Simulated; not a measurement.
# SiAsH₄ (quartet): correlated methods under varied settings

Aim: run SiAsH₄ (quartet) at one geometry under a spread of methods and options, and see what each costs and gives.

Computed with an electronic-structure code, Gaussian basis. Level: the settings change from run to run.

23 further runs of the same task are left out: 1 for a known fault of the program, 8 that didn't finish, 14 set aside as unsound or not needed.

## (1) What is computed

The geometry is a PBE0/def2-TZVP stationary point (not a proven minimum) of the parent state, kept for this charge and spin. No spin-orbit coupling is included. The filled d shell of As may be among the frozen orbitals whatever the setting's name suggests; the logs give the count.

6 atoms, charge 0, spin multiplicity 4.

Atoms are counted from 1 here; the program's logs count them from 0.

Bond lengths: Si1–As2 2.356 Å, Si1–H3 1.492 Å, Si1–H4 1.492 Å, As2–H5 1.521 Å, As2–H6 1.521 Å. Angles: As2–Si1–H3 109.0°, As2–Si1–H4 109.0°, H3–Si1–H4 108.3°, Si1–As2–H5 93.9°, Si1–As2–H6 93.9°, H5–As2–H6 93.1°.

## (2) HF/cc-pVDZ

The input, in.yaml:

```yaml
crystal:
  periodic: [false, false, false]
  atoms:
    - {symbol: Si, position_ang: [-0.124629, 0.000001, 1.681959]}
    - {symbol: As, position_ang: [0.057778, 0.000000, -0.667422]}
    - {symbol: H, position_ang: [0.561776, -1.209969, 2.222531]}
    - {symbol: H, position_ang: [0.561775, 1.209971, 2.222530]}
    - {symbol: H, position_ang: [-0.972792, -1.104005, -0.850585]}
    - {symbol: H, position_ang: [-0.972793, 1.104003, -0.850586]}
basis:
  gaussian: {orbitals: cc-pVDZ}
magnetization: {spin_polarized: false, initial_magnetization: 3}
hamiltonian: {xc: hf}
output: {orbitals: {seedname: orbitals}}
```

Launch:

```sh
$ dft run in.yaml --threads 1 --pin off --events-out ev --progress --plain --max-ram 2393MiB
```

The log of the run:

```text
Functional definition: HF
  name "HF"
  cite "Fock, Z. Phys. 61, 126 (1930) doi:10.1007/BF01340294"
  parent pbe
  exchange = exact_x
  correlation = 0
684 factors; integrals over basis functions are off by at most 1.1e-3 eV
mean field evaluation 1: about -68711.8766 eV, gradient 1.2e1 eV
mean field evaluation 2: about -68711.9089 eV, gradient 1.2e1 eV
mean field evaluation 4: about -68713.3417 eV, gradient 1.9e0 eV
mean field evaluation 8: about -68713.4652 eV, gradient 1.7e-1 eV
mean field evaluation 16: about -68713.4662 eV, gradient 3.3e-5 eV
mean field evaluation 32: about -68713.3836 eV, gradient 2.4e-1 eV
mean field evaluation 64: about -68712.2817 eV, gradient 5.7e0 eV
mean field evaluation 96: about -68712.5000 eV, gradient 9.8e-1 eV
mean field evaluation 128: about -68713.5262 eV, gradient 5.4e-1 eV
mean field evaluation 160: about -68712.9836 eV, gradient 1.5e0 eV
mean field evaluation 192: about -68713.4202 eV, gradient 4.8e-1 eV
mean field -68713.61380545 eV, -2525.1787315900 hartree, gradient 8.6e-6 eV, S^2 3.750000; 4 other end points of the search recorded, 0 dependent functions left out
reference -68713.61380545 eV, -2525.1787315900 hartree; 27, 24 occupied and 38, 41 virtual orbitals, 684 factors
Total energy: -68713.61380545 eV, -2525.1787315900 hartree
```

Run time: 4.6 s. Hardware: 1 thread of Arm Neoverse V2, shared host.

## (3) MP2 on ROHF/6-31G

in.yaml, as its differences from that of step 2:

```diff
@@ -10,5 +10,4 @@
 basis:
-  gaussian: {orbitals: cc-pVDZ}
+  gaussian: {orbitals: 6-31G}
 magnetization: {spin_polarized: false, initial_magnetization: 3}
-hamiltonian: {xc: hf}
-output: {orbitals: {seedname: orbitals}}
+correlation: {method: mp2, electrons: valence}
```

Same command.

The log of the run, cut to the lines that bear on the results:

```text
Functional definition: HF
  name "HF"
  cite "Fock, Z. Phys. 61, 126 (1930) doi:10.1007/BF01340294"
  parent pbe
[...]
518 factors; integrals over basis functions are off by at most 3.3e-4 eV
[...]
a density is far from that of the atoms, so the factors are made again for it
566 factors; integrals over basis functions are off by at most 1.6e-4 eV
[...]
mean field -68703.05125431 eV, -2524.7905649953 hartree, gradient 2.4e-6 eV, S^2 3.750000; 9 other end points of the search recorded, 0 dependent functions left out
[...]
14 core orbitals not correlated: weight in the atoms' cores, before any rotation towards them, 1.000 or more for the frozen orbitals, at most 0.000 for the correlated occupied ones
reference -68703.05125431 eV, -2524.7905649953 hartree; 13, 10 occupied and 23, 26 virtual orbitals, 566 factors
second order -6.55695044 eV of doubles, -0.05050835 eV of singles
Total energy: -68709.65871310 eV, -2525.0333846269 hartree
```

It took 6 s on 1 thread of Arm Neoverse V2, shared host.

## (4) CCSD on ROHF/6-31G*

in.yaml, as its differences from that of step 3:

```diff
@@ -10,4 +10,5 @@
 basis:
-  gaussian: {orbitals: 6-31G}
+  gaussian: {orbitals: "6-31G*"}
 magnetization: {spin_polarized: false, initial_magnetization: 3}
-correlation: {method: mp2, electrons: valence}
+correlation: {method: ccsd, electrons: valence, diis_vectors: 12}
+scf: {lower_state_search: off}
```

Launched as before.

The log of the run, cut to the lines that bear on the results:

```text
Functional definition: HF
  name "HF"
  cite "Fock, Z. Phys. 61, 126 (1930) doi:10.1007/BF01340294"
  parent pbe
[...]
624 factors; integrals over basis functions are off by at most 1.1e-3 eV
[...]
mean field -68705.83405342 eV, -2524.8928309762 hartree, gradient 2.9e-6 eV, S^2 3.750000; 0 other end points of the search recorded, 0 dependent functions left out
14 core orbitals not correlated: weight in the atoms' cores, before any rotation towards them, 1.000 or more for the frozen orbitals, at most 0.000 for the correlated occupied ones
reference -68705.83405342 eV, -2524.8928309762 hartree; 13, 10 occupied and 35, 38 virtual orbitals, 624 factors
second order -8.62472530 eV of doubles, -0.08205074 eV of singles
cycle   1  -8.97437274 eV  change   -2.7e-1 eV  update   8.4e-2
[...]
cycle  14  -9.43419701 eV  change   -1.6e-5 eV  update   1.8e-5
Total energy: -68715.26825043 eV, -2525.2395313216 hartree
Checks for a lower state left out: stability, starts, cluster_reference, orbital_swaps, neighbouring_geometries, increment
```

Run time: 2.4 s. Hardware: 1 thread of Arm Neoverse V2, shared host.

From the report: correlation -9.4342 eV; T1 0.022; largest double amplitude 0.05.

## (5) CCSD(T) on UHF/STO-3G

in.yaml, as its differences from that of step 4:

```diff
@@ -10,5 +10,6 @@
 basis:
-  gaussian: {orbitals: "6-31G*"}
-magnetization: {spin_polarized: false, initial_magnetization: 3}
-correlation: {method: ccsd, electrons: valence, diis_vectors: 12}
-scf: {lower_state_search: off}
+  gaussian: {orbitals: STO-3G}
+magnetization: {spin_polarized: true, initial_magnetization: 3}
+correlation: {method: ccsd_t, electrons: valence}
+scf: {lower_state_search: full}
+output: {forces: true}
```

Launched as before.

The log of the run, cut to the lines that bear on the results:

```text
Functional definition: HF
  name "HF"
  cite "Fock, Z. Phys. 61, 126 (1930) doi:10.1007/BF01340294"
  parent pbe
[...]
327 factors; integrals over basis functions are off by at most 3.6e-5 eV
[...]
mean field -67943.58688430 eV, -2496.8807641806 hartree, gradient 2.8e-6 eV, S^2 3.767007; 12 other end points of the search recorded, 0 dependent functions left out
determinant -67943.58688430 eV, -2496.8807641806 hartree, with singles and doubles -67945.85317735 eV, -2496.9640489141 hartree
determinant -67942.81277994 eV, -2496.8523163703 hartree, with singles and doubles -67945.16145476 eV, -2496.9386285780 hartree
determinant -67941.35793011 eV, -2496.7988516252 hartree, with singles and doubles -67943.80379281 eV, -2496.8887354216 hartree
determinant -67940.11892825 eV, -2496.7533191465 hartree, with singles and doubles -67942.87267930 eV, -2496.8545176312 hartree
[...]
second order -1.43331173 eV of doubles, -0.00000000 eV of singles
cycle   1  -2.26625647 eV  change    3.7e-5 eV  update   9.0e-4
[...]
cycle  13  -2.26643045 eV  change    1.6e-6 eV  update   9.2e-7
perturbative correction -0.01702675 eV, -0.0006257213 hartree
[...]
Total energy: -67945.87034149 eV, -2496.9646796847 hartree
Atom 0 at    -0.124629     0.000001     1.681959 Å, force     0.494111     0.000004     9.814162 eV/Å
Atom 1 at     0.057778     0.000000    -0.667422 Å, force    -0.379362    -0.000004    -9.847771 eV/Å
Atom 2 at     0.561776    -1.209969     2.222531 Å, force    -0.619159     0.584724    -0.260274 eV/Å
Atom 3 at     0.561775     1.209971     2.222530 Å, force    -0.619159    -0.584725    -0.260273 eV/Å
Atom 4 at    -0.972792    -1.104005    -0.850585 Å, force     0.561785     0.243669     0.277078 eV/Å
Atom 5 at    -0.972793     1.104003    -0.850586 Å, force     0.561785    -0.243668     0.277078 eV/Å
Dipole moment:    -0.228259    -0.000000    -0.456135 e Å
```

Run time: 2.9 s. Hardware: 1 thread of Arm Neoverse V2, shared host.

From the report: ⟨S²⟩ of the determinant 3.767 (pure quartet: 3.75); correlation -2.2835 eV; T1 0.006; largest double amplitude 0.08.

## (6) CCSDT(Q) on UHF/STO-3G

in.yaml, as its differences from that of step 5:

```diff
@@ -12,4 +12,3 @@
 magnetization: {spin_polarized: true, initial_magnetization: 3}
-correlation: {method: ccsd_t, electrons: valence}
-scf: {lower_state_search: full}
+correlation: {method: ccsdt_q, electrons: outside_noble_gas, diis_vectors: 4}
 output: {forces: true}
```

The command is unchanged.

The log of the run:

```text
Functional definition: HF
  name "HF"
  cite "Fock, Z. Phys. 61, 126 (1930) doi:10.1007/BF01340294"
  parent pbe
  exchange = exact_x
  correlation = 0
451 factors; integrals over basis functions are off by at most 3.8e-8 eV
mean field evaluation 1: about -67941.2731 eV, gradient 8.0e0 eV
mean field evaluation 2: about -67941.3129 eV, gradient 8.0e0 eV
mean field evaluation 4: about -67942.5718 eV, gradient 1.8e0 eV
mean field evaluation 8: about -67942.8138 eV, gradient 3.7e-3 eV
mean field evaluation 16: about -67942.8426 eV, gradient 1.2e0 eV
mean field evaluation 32: about -67942.7547 eV, gradient 5.2e-1 eV
mean field evaluation 64: about -67941.3537 eV, gradient 4.1e-1 eV
mean field evaluation 96: about -67943.5883 eV, gradient 4.8e-2 eV
mean field evaluation 128: about -67939.6563 eV, gradient 5.8e0 eV
mean field evaluation 160: about -67943.5871 eV, gradient 1.9e-2 eV
mean field -67943.58708748 eV, -2496.8807716476 hartree, gradient 2.2e-6 eV, S^2 3.767006; 4 other end points of the search recorded, 0 dependent functions left out
determinant -67943.58708748 eV, -2496.8807716476 hartree, with singles and doubles -67945.83778470 eV, -2496.9634832446 hartree
determinant -67942.81297077 eV, -2496.8523233831 hartree, with singles and doubles -67945.14738754 eV, -2496.9381116172 hartree
determinant -67941.35813018 eV, -2496.7988589775 hartree, with singles and doubles -67943.79259615 eV, -2496.8883239519 hartree
determinant -67940.11911735 eV, -2496.7533260959 hartree, with singles and doubles -67942.85560613 eV, -2496.8538902037 hartree
19 core orbitals not correlated: weight in the atoms' cores, before any rotation towards them, 0.995 or more for the frozen orbitals, at most 0.004 for the correlated occupied ones
reference -67943.58708748 eV, -2496.8807716476 hartree; 8, 5 occupied and 4, 7 virtual orbitals, 451 factors
second order -1.41805525 eV of doubles, -0.00000000 eV of singles
cycle   1  -1.91871177 eV  change   -5.0e-1 eV  update   6.5e-2
cycle   2  -2.24697388 eV  change   -3.3e-1 eV  update   3.0e-2
cycle   3  -2.27262326 eV  change   -2.6e-2 eV  update   9.8e-3
cycle   4  -2.27929034 eV  change   -6.7e-3 eV  update   3.6e-3
cycle   5  -2.27902560 eV  change    2.6e-4 eV  update   1.7e-3
cycle   6  -2.27849967 eV  change    5.3e-4 eV  update   9.3e-4
cycle   7  -2.27860755 eV  change   -1.1e-4 eV  update   5.2e-4
cycle   8  -2.27893060 eV  change   -3.2e-4 eV  update   2.7e-4
cycle   9  -2.27899437 eV  change   -6.4e-5 eV  update   1.6e-4
cycle  10  -2.27889923 eV  change    9.5e-5 eV  update   1.0e-4
cycle  11  -2.27879532 eV  change    1.0e-4 eV  update   6.2e-5
cycle  12  -2.27879262 eV  change    2.7e-6 eV  update   3.1e-5
cycle  13  -2.27880689 eV  change   -1.4e-5 eV  update   1.7e-5
cycle  14  -2.27881567 eV  change   -8.8e-6 eV  update   9.2e-6
cycle  15  -2.27881547 eV  change    2.0e-7 eV  update   5.0e-6
cycle  16  -2.27881411 eV  change    1.4e-6 eV  update   3.2e-6
cycle  17  -2.27881279 eV  change    1.3e-6 eV  update   2.2e-6
cycle  18  -2.27881226 eV  change    5.3e-7 eV  update   1.6e-6
cycle  19  -2.27881232 eV  change   -6.4e-8 eV  update   1.1e-6
cycle  20  -2.27881239 eV  change   -6.3e-8 eV  update   8.2e-7
perturbative correction -0.00048537 eV, -0.0000178370 hartree
the calculation of the forces begins
mean field evaluation 192: about -67943.5647 eV, gradient 3.5e-2 eV
Total energy: -67945.86638524 eV, -2496.9645342951 hartree
Atom 0 at    -0.124629     0.000001     1.681959 Å, force     0.481739     0.000004     9.773287 eV/Å
Atom 1 at     0.057778     0.000000    -0.667422 Å, force    -0.339409    -0.000004    -9.812423 eV/Å
Atom 2 at     0.561776    -1.209969     2.222531 Å, force    -0.613344     0.577440    -0.257025 eV/Å
Atom 3 at     0.561775     1.209971     2.222530 Å, force    -0.613343    -0.577441    -0.257024 eV/Å
Atom 4 at    -0.972792    -1.104005    -0.850585 Å, force     0.542178     0.210704     0.276592 eV/Å
Atom 5 at    -0.972793     1.104003    -0.850586 Å, force     0.542178    -0.210704     0.276592 eV/Å
Dipole moment:    -0.225127    -0.000000    -0.453849 e Å
```

It took 8 s on 1 thread of Arm Neoverse V2, shared host.

From the report: ⟨S²⟩ of the determinant 3.767 (pure quartet: 3.75); correlation -2.2793 eV; T1 0.008; largest double amplitude 0.08.

## (7) BCCD(T) on ROHF/6-31G

in.yaml, as its differences from that of step 6:

```diff
@@ -10,5 +10,5 @@
 basis:
-  gaussian: {orbitals: STO-3G}
-magnetization: {spin_polarized: true, initial_magnetization: 3}
-correlation: {method: ccsdt_q, electrons: outside_noble_gas, diis_vectors: 4}
-output: {forces: true}
+  gaussian: {orbitals: 6-31G}
+magnetization: {spin_polarized: false, initial_magnetization: 3}
+hamiltonian: {pseudopotentials: {relativity: none}}
+correlation: {method: bccd_t, electrons: valence, diis_vectors: 2}
```

Same command.

The log of the run, cut to the lines that bear on the results:

```text
Functional definition: HF
  name "HF"
  cite "Fock, Z. Phys. 61, 126 (1930) doi:10.1007/BF01340294"
  parent pbe
[...]
518 factors; integrals over basis functions are off by at most 3.3e-4 eV
[...]
a density is far from that of the atoms, so the factors are made again for it
566 factors; integrals over basis functions are off by at most 1.6e-4 eV
[...]
mean field -68703.05125431 eV, -2524.7905649953 hartree, gradient 2.4e-6 eV, S^2 3.750000; 14 other end points of the search recorded, 0 dependent functions left out
[...]
determinant -68703.05125431 eV, -2524.7905649953 hartree, with singles and doubles -68710.28926262 eV, -2525.0565568946 hartree
determinant -68702.77034377 eV, -2524.7802417233 hartree, with singles and doubles -68709.89217927 eV, -2525.0419643505 hartree
[...]
determinant -68699.65901458 eV, -2524.6659024846 hartree, with singles and doubles -68707.40461842 eV, -2524.9505481755 hartree
determinant -68703.05125431 eV, -2524.7905649953 hartree, with singles and doubles -68710.28869883 eV, -2525.0565361757 hartree
determinant -68702.77034377 eV, -2524.7802417233 hartree, with singles and doubles -68709.89214481 eV, -2525.0419630840 hartree
14 core orbitals not correlated: weight in the atoms' cores, before any rotation towards them, 1.000 or more for the frozen orbitals, at most 0.000 for the correlated occupied ones
reference -68703.05125431 eV, -2524.7905649953 hartree; 13, 10 occupied and 23, 26 virtual orbitals, 566 factors
second order -6.55695044 eV of doubles, -0.05050835 eV of singles
cycle   1  -7.23576533 eV  change    1.7e-3 eV  update   4.1e-3
[...]
cycle   9  -7.23206005 eV  change   -1.8e-5 eV  update   2.1e-5
perturbative correction -0.09180641 eV, -0.0033738232 hartree
Total energy: -68710.37512076 eV, -2525.0597121230 hartree
```

It took 22 s on 1 thread of Arm Neoverse V2, shared host.

From the report: correlation -7.3239 eV; largest double amplitude 0.05.

## (8) The runs in one table

Where basis and cores are those of an earlier UCCSDT(Q)/cc-pVDZ run (-68720.1398 eV), and the state is the same kind, the miss against it is given.

| level | correlated | functions | energy (eV) | from UCCSDT(Q) (meV) | time |
| --- | --- | --- | --- | --- | --- |
| HF/cc-pVDZ |  | 65 | -68713.6138 | 6526.0 | 4.6 s |
| MP2 on ROHF/6-31G | valence | 50 | -68709.6587 |  | 6 s |
| CCSD on ROHF/6-31G* | valence | 62 | -68715.2683 |  | 2.4 s |
| CCSD(T) on UHF/STO-3G | valence | 31 | -67945.8703 |  | 2.9 s |
| CCSDT(Q) on UHF/STO-3G | outside noble gas | 31 | -67945.8664 |  | 8 s |
| BCCD(T) on ROHF/6-31G | valence | 50 | -68710.3751 |  | 22 s |

## (9) Results

| quantity | value |
| --- | --- |
| runs | 6 |
| quickest | CCSD on ROHF/6-31G*, 2.4 s |
| slowest | BCCD(T) on ROHF/6-31G, 22 s |

In words: Total energies in different bases, with other cores or another treatment of relativity can't be set against each other. BCCD(T) on ROHF/6-31G took 9 times as long as CCSD on ROHF/6-31G*; the jobs differ in more than the method. Hartree-Fock, CASSCF and CASCI lack dynamic correlation by design.
